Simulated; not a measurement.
# LiNbO2: the cell at several levels of theory, part 2 of 2

Plane waves. Earlier steps stand in the parts before.

## (3) r2SCAN: cell and atoms

The cell of step 2 is the starting point.

The input, input.yaml:

```yaml
crystal:
  lattice:
    - [2.9202854203, 0.0, 0.0]
    - [-1.4601427102, 2.5290413603, 0.0]
    - [0.0, 0.0, 10.5313700736]
  atoms:
    - { symbol: Li, position: [0.0, 0.0, 0.0] }
    - { symbol: Li, position: [0.0, 0.0, 0.5] }
    - { symbol: Nb, position: [0.3333333333, 0.6666666667, 0.75] }
    - { symbol: Nb, position: [0.6666666667, 0.3333333333, 0.25] }
    - { symbol: O, position: [0.3333333333, 0.6666666667, 0.1238028531] }
    - { symbol: O, position: [0.3333333333, 0.6666666667, 0.3761971469] }
    - { symbol: O, position: [0.6666666667, 0.3333333333, 0.6238028531] }
    - { symbol: O, position: [0.6666666667, 0.3333333333, 0.8761971469] }
kpoints:
  mp_grid: { grid: [12, 12, 2] }
hamiltonian:
  xc: r2scan
scf:
  occupations: { method: fermi_dirac, width: 0.02 }
relax:
  f_tol: 0.005
  cell: {}
```

Run with:

```
> dft run input.yaml --threads 4 --pin off --max-ram 5529MiB --backend cpu --events-out ev --progress --plain --runs-dir out
```

The program printed:

```text
Warning: RAYON_NUM_THREADS=4 ignored (pool sized by the plan → 4); use --threads N
Engine: dft, aarch64-unknown-linux-gnu
Pseudopotentials: kind: paw
Pseudopotential: Li, paw, valence charge 3, recommended cutoff 500 eV (meta_gga), Li.paw
Pseudopotential: Nb, paw, valence charge 13, recommended cutoff 500 eV (meta_gga), Nb.paw
Pseudopotential: O, paw, valence charge 6, recommended cutoff 500 eV (meta_gga), O.paw
Functional definition: r2SCAN
  parameter k0 = 0.174
  parameter k1 = 0.065
  parameter a1 = 4.9479
  exchange = r2scan_x(k0 = k0, k1 = k1, a1 = a1)
  correlation = r2scan_c
Crystal: 8 atoms, lattice volume = 77.780 Å³
Basis set: ecut = 500 eV, 1983 PW (Γ), exchange–correlation on 96×96×320 points (64 copies of the dense FFT grid, shifted against one another)
Bands: 36, of which v1, the nominal top of the filled ones, is band 28 counted from 1 (27 counted from 0)
Symmetry: 24 space group operations
Space group: P63/mmc (ITA 194), of the structure as read, at distance tolerance 4.3e-5 Å
k-points: 38 of 288
Non-local potential: Li, projectors of the file, l = 0: 3, l = 1: 2, l = 2: 1
Non-local potential: Nb, projectors of the file, l = 0: 3, l = 1: 2, l = 2: 2, l = 3: 1
Non-local potential: O, projectors of the file, l = 0: 2, l = 1: 2, l = 2: 1
PAW form: soft (Blöchl's): semilocal exchange-correlation on the pseudo side does not see the compensation charge
PAW frozen core: Nb, regenerated for the run's functional (the file was generated under x = pbe(κ = 0.804, μ = 0.2195149727645171), c = pbe(β = 0.06672455060314922))
PAW frozen core: O, regenerated for the run's functional (the file was generated under x = pbe(κ = 0.804, μ = 0.2195149727645171), c = pbe(β = 0.06672455060314922))
PAW one-centre angular grid: Li, 302 points (default); XC on 327 of its mesh's 2665 points in the sphere
PAW one-centre angular grid: Nb, 590 points (default); XC on 160 Gauss nodes
PAW one-centre angular grid: O, 302 points (default); XC on 160 Gauss nodes
Initial density: superposition of atomic densities (neutral atoms: chi_scale 0, normalization atom), corrected by the library's trained network
Initial wavefunctions: pseudopotential atomic-orbital guess
Functional: x = r2scan, c = r2scan; τ floored in thin density (d = 2e-4 eV/Å³)
SCF iter   1: F=—  HF=-11822.115875 eV  |F-HF|=—  |Δ(HF+E_count)|=         —  Δρ=1.48e-2  dr2=1.55e-1  dr2_τ=3.35e-1  ethr=1.77e-3  ⟨swp⟩=6.6  Hψ=5569  notcnv=0
preconditioner: auto → Resta (q_TF=auto, 2.583 Å⁻¹)  ε∞=5.2  [insulator: Δε(μ)=1.812 eV  Ē_g=12.264 eV  σ=0.020 eV  W_gap=1.00  n_scr=26 (ndim 8)  ℏωp=25.3 eV  f_vac=0.000  D(μ)=0.00/eV (n_scr^D=0)  ε∞_Penn≈5.2]
SCF iter   2: F=—  HF=-11822.295614 eV  |F-HF|=—  |Δ(HF+E_count)|=   1.80e-1  Δρ=7.59e-3  dr2=1.60e-2  dr2_τ=5.82e-3  ethr=2.77e-4  ⟨swp⟩=2.2  Hψ=2562  notcnv=0  defer=112
SCF iter   3: F=—  HF=-11822.300500 eV  |F-HF|=—  |Δ(HF+E_count)|=   4.89e-3  Δρ=3.00e-3  dr2=3.09e-3  dr2_τ=3.65e-4  ethr=2.86e-5  ⟨swp⟩=2.6  Hψ=1981  notcnv=0  defer=112
SCF iter   4: F=—  HF=-11822.301831 eV  |F-HF|=—  |Δ(HF+E_count)|=   1.33e-3  Δρ=4.73e-4  dr2=1.07e-4  dr2_τ=1.56e-5  ethr=5.51e-6  ⟨swp⟩=2.7  Hψ=2351  notcnv=0  defer=112
SCF iter   5: F=—  HF=-11822.301894 eV  |F-HF|=—  |Δ(HF+E_count)|=   6.29e-5  Δρ=1.20e-4  dr2=1.07e-5  dr2_τ=6.76e-7  ethr=1.91e-7  ⟨swp⟩=2.0  Hψ=1858  notcnv=0  defer=112
SCF iter   6: F=—  HF=-11822.301898 eV  |F-HF|=—  |Δ(HF+E_count)|=   4.04e-6  Δρ=3.93e-5  dr2=1.28e-6  dr2_τ=7.95e-8  ethr=1.90e-8  ⟨swp⟩=2.0  Hψ=1948  notcnv=0  defer=112
SCF iter   7: F=-11822.301898 eV  HF=-11822.301898 eV  |F-HF|=3.77e-8  |Δ(HF+E_count)|=   9.33e-8  Δρ=9.83e-6  dr2=7.49e-8  dr2_τ=1.84e-9  ethr=1.79e-10  ⟨swp⟩=2.7  Hψ=4685  notcnv=0
SCF 1 converged in 7 iterations: F = -11822.301898 eV  dr2 = 7.49e-8
relax step   1: F+E_penalty+E_count = -11822.30189763 eV  Δ(F+E_penalty+E_count) = +0.000e0 eV  max|allowed force component| = 1.395e-1 eV/Å  Δτ_max = 0.0000 Å  P = -3.919 GPa  Ω = 77.780 Å³  (7 SCF iters, dr2 threshold 1.00e-7 eV, accepted)
Crystal: 8 atoms, lattice volume = 76.385 Å³
Basis set: ecut = 500 eV, 1899 PW (Γ), exchange–correlation on 96×96×320 points (64 copies of the dense FFT grid, shifted against one another)
Initial density: handed on by an earlier stage of this run
Initial wavefunctions: those handed on with the density
iter 1 solved again at ethr=5.37e-6 eV; its pass at ethr=3.10e-3 eV (dr2=3.00e-3 eV) is discarded
SCF iter   1: F=—  HF=-11822.299613 eV  |F-HF|=—  |Δ(HF+E_count)|=         —  Δρ=1.54e-3  dr2=3.24e-3  dr2_τ=1.96e-2  ethr=5.37e-6  ⟨swp⟩=2.0  Hψ=6208  notcnv=0
preconditioner: auto → Resta (q_TF=auto, 2.591 Å⁻¹)  ε∞=5.3  [insulator: Δε(μ)=1.850 eV  Ē_g=12.231 eV  σ=0.020 eV  W_gap=1.00  n_scr=26 (ndim 8)  ℏωp=25.5 eV  f_vac=0.000  D(μ)=0.00/eV (n_scr^D=0)  ε∞_Penn≈5.3]
SCF iter   2: F=—  HF=-11822.317532 eV  |F-HF|=—  |Δ(HF+E_count)|=   1.79e-2  Δρ=1.18e-3  dr2=9.40e-4  dr2_τ=5.72e-5  ethr=5.37e-6  ⟨swp⟩=2.0  Hψ=2736  notcnv=0
SCF iter   3: F=—  HF=-11822.317580 eV  |F-HF|=—  |Δ(HF+E_count)|=   4.83e-5  Δρ=9.61e-4  dr2=6.63e-4  dr2_τ=1.17e-4  ethr=1.68e-6  ⟨swp⟩=2.0  Hψ=2299  notcnv=0
SCF iter   4: F=—  HF=-11822.317449 eV  |F-HF|=—  |Δ(HF+E_count)|=   1.31e-4  Δρ=2.28e-4  dr2=3.54e-5  dr2_τ=2.83e-6  ethr=1.18e-6  ⟨swp⟩=2.3  Hψ=1940  notcnv=0
SCF iter   5: F=—  HF=-11822.317447 eV  |F-HF|=—  |Δ(HF+E_count)|=   2.33e-6  Δρ=4.72e-5  dr2=1.63e-6  dr2_τ=1.45e-7  ethr=6.32e-8  ⟨swp⟩=2.0  Hψ=1843  notcnv=0
SCF iter   6: F=-11822.317447 eV  HF=-11822.317447 eV  |F-HF|=2.58e-8  |Δ(HF+E_count)|=   2.70e-8  Δρ=9.38e-6  dr2=6.00e-8  dr2_τ=2.66e-9  ethr=1.43e-9  ⟨swp⟩=4.0  Hψ=4179  notcnv=0
SCF 2 converged in 6 iterations: F = -11822.317447 eV  dr2 = 6.00e-8
relax step   2: F+E_penalty+E_count = -11822.31744691 eV  Δ(F+E_penalty+E_count) = -1.555e-2 eV  max|allowed force component| = 3.974e-2 eV/Å  Δτ_max = 0.0000 Å  P = +0.213 GPa  Ω = 76.385 Å³  energy of the carried Pulay correction = +8.772e-4 eV  (6 SCF iters, dr2 threshold 8.00e-7 eV, accepted)
Crystal: 8 atoms, lattice volume = 76.214 Å³
Basis set: ecut = 500 eV, 1911 PW (Γ), exchange–correlation on 96×96×320 points (64 copies of the dense FFT grid, shifted against one another)
iter 1 solved again at ethr=1.25e-6 eV; its pass at ethr=3.10e-3 eV (dr2=7.02e-4 eV) is discarded
SCF iter   1: F=—  HF=-11822.319130 eV  |F-HF|=—  |Δ(HF+E_count)|=         —  Δρ=9.05e-4  dr2=7.09e-4  dr2_τ=5.44e-3  ethr=1.25e-6  ⟨swp⟩=2.5  Hψ=7218  notcnv=0
preconditioner: auto → Resta (q_TF=auto, 2.592 Å⁻¹)  ε∞=5.3  [insulator: Δε(μ)=1.851 eV  Ē_g=12.244 eV  σ=0.020 eV  W_gap=1.00  n_scr=26 (ndim 8)  ℏωp=25.5 eV  f_vac=0.000  D(μ)=0.00/eV (n_scr^D=0)  ε∞_Penn≈5.3]
SCF iter   2: F=—  HF=-11822.320561 eV  |F-HF|=—  |Δ(HF+E_count)|=   1.43e-3  Δρ=4.90e-4  dr2=1.97e-4  dr2_τ=1.52e-5  ethr=1.25e-6  ⟨swp⟩=2.0  Hψ=2408  notcnv=0
SCF iter   3: F=—  HF=-11822.320552 eV  |F-HF|=—  |Δ(HF+E_count)|=   8.34e-6  Δρ=1.12e-4  dr2=1.35e-5  dr2_τ=2.85e-6  ethr=3.52e-7  ⟨swp⟩=2.0  Hψ=1886  notcnv=0
SCF iter   4: F=—  HF=-11822.320555 eV  |F-HF|=—  |Δ(HF+E_count)|=   2.59e-6  Δρ=4.60e-5  dr2=1.36e-6  dr2_τ=1.59e-7  ethr=2.42e-8  ⟨swp⟩=2.0  Hψ=1942  notcnv=0
SCF iter   5: F=-11822.320555 eV  HF=-11822.320555 eV  |F-HF|=2.42e-7  |Δ(HF+E_count)|=   3.82e-7  Δρ=2.37e-5  dr2=4.12e-7  dr2_τ=6.97e-8  ethr=1.43e-9  ⟨swp⟩=4.0  Hψ=4183  notcnv=0
SCF 3 converged in 5 iterations: F = -11822.320555 eV  dr2 = 4.12e-7
relax step   3: F+E_penalty+E_count = -11822.32055522 eV  Δ(F+E_penalty+E_count) = -3.108e-3 eV  max|allowed force component| = 6.539e-2 eV/Å  Δτ_max = 0.0039 Å  P = +0.132 GPa  Ω = 76.214 Å³  energy of the carried Pulay correction = +9.857e-4 eV  (5 SCF iters, dr2 threshold 8.00e-7 eV, accepted)
Crystal: 8 atoms, lattice volume = 76.196 Å³
iter 1 solved again at ethr=4.95e-8 eV; its pass at ethr=3.10e-3 eV (dr2=2.77e-5 eV) is discarded
SCF iter   1: F=—  HF=-11822.320966 eV  |F-HF|=—  |Δ(HF+E_count)|=         —  Δρ=2.58e-4  dr2=2.98e-5  dr2_τ=6.98e-4  ethr=4.95e-8  ⟨swp⟩=3.0  Hψ=5902  notcnv=0
preconditioner: auto → Resta (q_TF=auto, 2.592 Å⁻¹)  ε∞=5.4  [insulator: Δε(μ)=1.843 eV  Ē_g=12.223 eV  σ=0.020 eV  W_gap=1.00  n_scr=26 (ndim 8)  ℏωp=25.5 eV  f_vac=0.000  D(μ)=0.00/eV (n_scr^D=0)  ε∞_Penn≈5.4]
SCF iter   2: F=—  HF=-11822.320985 eV  |F-HF|=—  |Δ(HF+E_count)|=   1.91e-5  Δρ=1.06e-4  dr2=4.49e-6  dr2_τ=6.74e-7  ethr=4.95e-8  ⟨swp⟩=2.0  Hψ=2067  notcnv=0
SCF iter   3: F=-11822.320986 eV  HF=-11822.320986 eV  |F-HF|=9.17e-8  |Δ(HF+E_count)|=   6.65e-7  Δρ=3.50e-5  dr2=5.60e-7  dr2_τ=9.53e-8  ethr=1.43e-9  ⟨swp⟩=4.2  Hψ=4571  notcnv=0
SCF 4 converged in 3 iterations: F = -11822.320986 eV  dr2 = 5.60e-7
relax step   4: F+E_penalty+E_count = -11822.32098575 eV  Δ(F+E_penalty+E_count) = -4.305e-4 eV  max|allowed force component| = 9.518e-3 eV/Å  Δτ_max = 0.0020 Å  P = -0.009 GPa  Ω = 76.196 Å³  energy of the carried Pulay correction = +9.973e-4 eV  (3 SCF iters, dr2 threshold 8.00e-7 eV, accepted)
Crystal: 8 atoms, lattice volume = 76.172 Å³
iter 1 solved again at ethr=4.40e-9 eV; its pass at ethr=3.10e-3 eV (dr2=2.46e-6 eV) is discarded
SCF iter   1: F=—  HF=-11822.321009 eV  |F-HF|=—  |Δ(HF+E_count)|=         —  Δρ=8.08e-5  dr2=2.53e-6  dr2_τ=5.53e-5  ethr=4.40e-9  ⟨swp⟩=2.0  Hψ=5679  notcnv=0
preconditioner: auto → Resta (q_TF=auto, 2.592 Å⁻¹)  ε∞=5.4  [insulator: Δε(μ)=1.844 eV  Ē_g=12.223 eV  σ=0.020 eV  W_gap=1.00  n_scr=26 (ndim 8)  ℏωp=25.5 eV  f_vac=0.000  D(μ)=0.00/eV (n_scr^D=0)  ε∞_Penn≈5.4]
SCF iter   2: F=—  HF=-11822.321012 eV  |F-HF|=—  |Δ(HF+E_count)|=   3.28e-6  Δρ=4.48e-5  dr2=9.78e-7  dr2_τ=9.57e-8  ethr=4.40e-9  ⟨swp⟩=2.0  Hψ=2354  notcnv=0
SCF iter   3: F=—  HF=-11822.321012 eV  |F-HF|=—  |Δ(HF+E_count)|=   2.03e-7  Δρ=1.92e-5  dr2=1.94e-7  dr2_τ=3.66e-8  ethr=1.75e-9  ⟨swp⟩=2.7  Hψ=2146  notcnv=0
SCF iter   4: F=-11822.321012 eV  HF=-11822.321012 eV  |F-HF|=3.49e-9  |Δ(HF+E_count)|=   3.18e-8  Δρ=3.20e-6  dr2=4.66e-9  dr2_τ=2.14e-9  ethr=1.01e-11  ⟨swp⟩=3.0  Hψ=5548  notcnv=0
SCF 5 converged in 4 iterations: F = -11822.321012 eV  dr2 = 4.66e-9
relax step   5: F+E_penalty+E_count = -11822.32101243 eV  Δ(F+E_penalty+E_count) = -2.668e-5 eV  max|allowed force component| = 2.283e-4 eV/Å  Δτ_max = 0.0006 Å  P = -0.002 GPa  Ω = 76.172 Å³  energy of the carried Pulay correction = +1.012e-3 eV  (4 SCF iters, dr2 threshold 5.66e-9 eV, accepted)
Initial wavefunctions: pseudopotential atomic-orbital guess (no wavefunctions were taken with the density)
iter 1 solved again at ethr=3.87e-8 eV; its pass at ethr=3.10e-3 eV (dr2=2.17e-5 eV) is discarded
SCF iter   1: F=—  HF=-11822.319925 eV  |F-HF|=—  |Δ(HF+E_count)|=         —  Δρ=7.90e-5  dr2=4.78e-7  dr2_τ=3.16e-6  ethr=3.87e-8  ⟨swp⟩=3.9  Hψ=9694  notcnv=0
SCF iter   2: F=—  HF=-11822.319924 eV  |F-HF|=—  |Δ(HF+E_count)|=   7.38e-7  Δρ=4.14e-5  dr2=1.45e-7  dr2_τ=1.53e-7  ethr=8.53e-10  ⟨swp⟩=2.4  Hψ=2040  notcnv=0
SCF iter   3: F=—  HF=-11822.319924 eV  |F-HF|=—  |Δ(HF+E_count)|=   2.25e-7  Δρ=9.34e-6  dr2=5.31e-8  dr2_τ=1.18e-8  ethr=2.59e-10  ⟨swp⟩=2.0  Hψ=2030  notcnv=0
SCF iter   4: F=—  HF=-11822.319924 eV  |F-HF|=—  |Δ(HF+E_count)|=   9.22e-9  Δρ=1.54e-6  dr2=1.84e-9  dr2_τ=1.79e-10  ethr=9.48e-11  ⟨swp⟩=2.2  Hψ=1871  notcnv=0
SCF iter   5: F=—  HF=-11822.319924 eV  |F-HF|=—  |Δ(HF+E_count)|=  1.09e-10  Δρ=4.46e-7  dr2=1.48e-10  dr2_τ=2.22e-11  ethr=3.29e-12  ⟨swp⟩=2.2  Hψ=1977  notcnv=0
SCF iter   6: F=-11822.319924 eV  HF=-11822.319924 eV  |F-HF|=0.00e0  |Δ(HF+E_count)|=  1.64e-11  Δρ=6.21e-8  dr2=3.77e-12  dr2_τ=2.94e-13  ethr=1.00e-12  ⟨swp⟩=4.0  Hψ=4160  notcnv=0
SCF 6 converged in 6 iterations: F = -11822.319924 eV  dr2 = 3.77e-12
relax step   6: F+E_penalty+E_count = -11822.31992437 eV  Δ(F+E_penalty+E_count) = +1.088e-3 eV  max|allowed force component| = 2.167e-4 eV/Å  Δτ_max = 0.0000 Å  P = +0.007 GPa  Ω = 76.172 Å³  stress off target by 9.99e-3 GPa  SCF on the basis re-selected at this cell (its energy is not comparable with the rows above)  (6 SCF iters)
basis re-selected at this cell: Δ(F+E_penalty+E_count) = +1.088e-3 eV, ΔP = +0.009 GPa vs the last step (what re-selecting the basis moved, of the pressure what is left beyond the Pulay correction that the steps carried, after the strain that the cell walked since its last selection, with what the two solves' SCF thresholds leave and, on support functions, any second-order correction that the steps lacked; it is no measure of the basis error at this ecutwfc). This SCF's stress stands 9.99e-3 GPa from its target on what of the cell is left free (relax.cell.stress_tol is 5.00e-2 GPa) and its largest allowed force component is 2.17e-4 eV/Å (relax.f_tol is 5.00e-3 eV/Å): within both
SCF converged after 6 iterations
Free energy (F): -11822.319924 eV
Harris-Foulkes:  -11822.319924 eV  (|F-HF|=0.00e0)
Internal energy: -11822.319924 eV  (E = F + TS)
E sigma→0 (E₀):  -11822.319924 eV
Fermi energy:    14.283289 eV
--- Per-component energies (eV) ---
  E_band       = -375.702365
  E_kinetic    = 1546.702549
  E_local      = -3235.175010  (includes V_loc(G=0)·N_el)
  E_nonlocal   = 357.778276
  E_hartree    = 1111.889753
  E_xc         = -659.716358
  E_vxc        = -933.116500  (∫ρ·V_xc dr)
  E_paw        = -6862.789129  (= ΣΔE_a)
  E_vpaw       = -394.013310  (= ΣTr[D̂ρ^β])
  E_aug_tail   = 0.003813  (compensation charges beyond the density's cutoff)
  E_vtau       = 58.338280  (kinetic-family band-sum trace: ∫τ·v_τ [+ j·A + Jᵃ·Aᵃ] dr)
  E_ewald      = -4080.501193
  E_core_change = -0.512625  (= ΣΔE_core)
  E_smearing   = -0.000000  (= −TS)
  E_closure    = -0.000000  (closes the sum)
  Σ components = -11822.319924   (vs F -11822.319924, Δ=0.00e0)
--- Forces (eV/Å), atoms counted from 1 ---
  atom   1  Li     0.00000000    -0.00000000     0.00000000
  atom   2  Li    -0.00000000    -0.00000000     0.00000000
  atom   3  Nb     0.00000000     0.00000000    -0.00000000
  atom   4  Nb     0.00000000    -0.00000000     0.00000000
  atom   5  O      0.00000000    -0.00000000    -0.00021669
  atom   6  O     -0.00000000    -0.00000000     0.00021669
  atom   7  O      0.00000000     0.00000000    -0.00021669
  atom   8  O     -0.00000000     0.00000000     0.00021669
  max |Σ_I F_I| component: 5.55e-17 eV/Å
--- Stress (GPa, compression-positive) ---
        0.005892       0.000000       0.000000
       -0.000000       0.005892       0.000000
        0.000000       0.000000       0.009991
  P = ⅓ Tr σ = 0.0073 GPa (0.073 kbar)
--- Relaxed structure (5 steps of the walk, 5 accepted, 1 SCFs on fresh bases) ---
  F+E_penalty+E_count = -11822.31992437 eV   max|allowed force component| = 2.167e-4 eV/Å   (the final SCF, on the basis selected at the relaxed cell)
  cell:  # Å, volume = 76.1724 Å³
    - [2.903235021827967, 2.8698888894516746e-11, -4.391934242875011e-35]
    - [-1.4516175109388376, 2.514275282045339, -8.908867188280103e-34]
    - [-1.5838549382181788e-34, -3.801251851723629e-33, 10.435246935207287]
  atoms:
    - { symbol: Li, position: [-2.987814335180542e-34, -3.876046728322662e-34, 5.147488716607626e-21] }
    - { symbol: Li, position: [-3.7937307751747105e-35, -9.330672733094878e-35, 0.5000000000000001] }
    - { symbol: Nb, position: [0.3333333333333333, 0.6666666666666665, 0.7500000000000001] }
    - { symbol: Nb, position: [0.6666666666666667, 0.3333333333333332, 0.25000000000000006] }
    - { symbol: O, position: [0.3333333333333333, 0.6666666666666665, 0.12317973626827848] }
    - { symbol: O, position: [0.3333333333333333, 0.6666666666666665, 0.37682026373172156] }
    - { symbol: O, position: [0.6666666666666667, 0.3333333333333332, 0.6231797362682786] }
    - { symbol: O, position: [0.6666666666666667, 0.3333333333333332, 0.876820263731722] }
```

Wall time 16 s (4 threads of Arm Neoverse V1, shared host); peak memory 0.66 GiB.

Step by step:

| step | energy change (meV/atom) | largest force (eV/Å) | pressure (GPa) | volume (Å³/atom) |
| --- | --- | --- | --- | --- |
| 1 | 0.0 | 0.1395 | -3.92 | 9.722 |
| 2 | -1.9 | 0.0397 | 0.21 | 9.548 |
| 3 | -2.3 | 0.0654 | 0.13 | 9.527 |
| 4 | -2.4 | 0.0095 | -0.01 | 9.525 |
| 5 | -2.4 | 0.0002 | 0.00 | 9.522 |
| 6 | -2.3 | 0.0002 | 0.01 | 9.522 |

Step 6 solves the same cell on a plane-wave basis chosen anew, so the energy can jump there without a move.

The table lists every geometry solved, with passes on a fresh basis, whose energies don't compare exactly with the rows above.

|  | before | after | change |
| --- | --- | --- | --- |
| a (Å) | 2.920 | 2.903 | -0.58 % |
| c (Å) | 10.531 | 10.435 | -0.91 % |
| volume (Å³/atom) | 9.722 | 9.522 | -2.07 % |
| shortest distance (Å) | 2.131 | 2.112 | -0.89 % |
| space group | P6_3/mmc | P6_3/mmc | same |

## (4) Results

This closing draws on all 2 parts.

```
 level  a (Å)   c (Å)  volume (Å³/atom)  space group  SCF geometries
   PBE  2.920  10.531             9.722     P6_3/mmc               7
r2SCAN  2.903  10.435             9.522     P6_3/mmc               6
```

In words: From the start to the first minimum the volume moved by +0.7 %. r2SCAN gives the smallest cell and PBE the largest; they differ by 2.1 % in volume, a mean of 0.7 % in length.
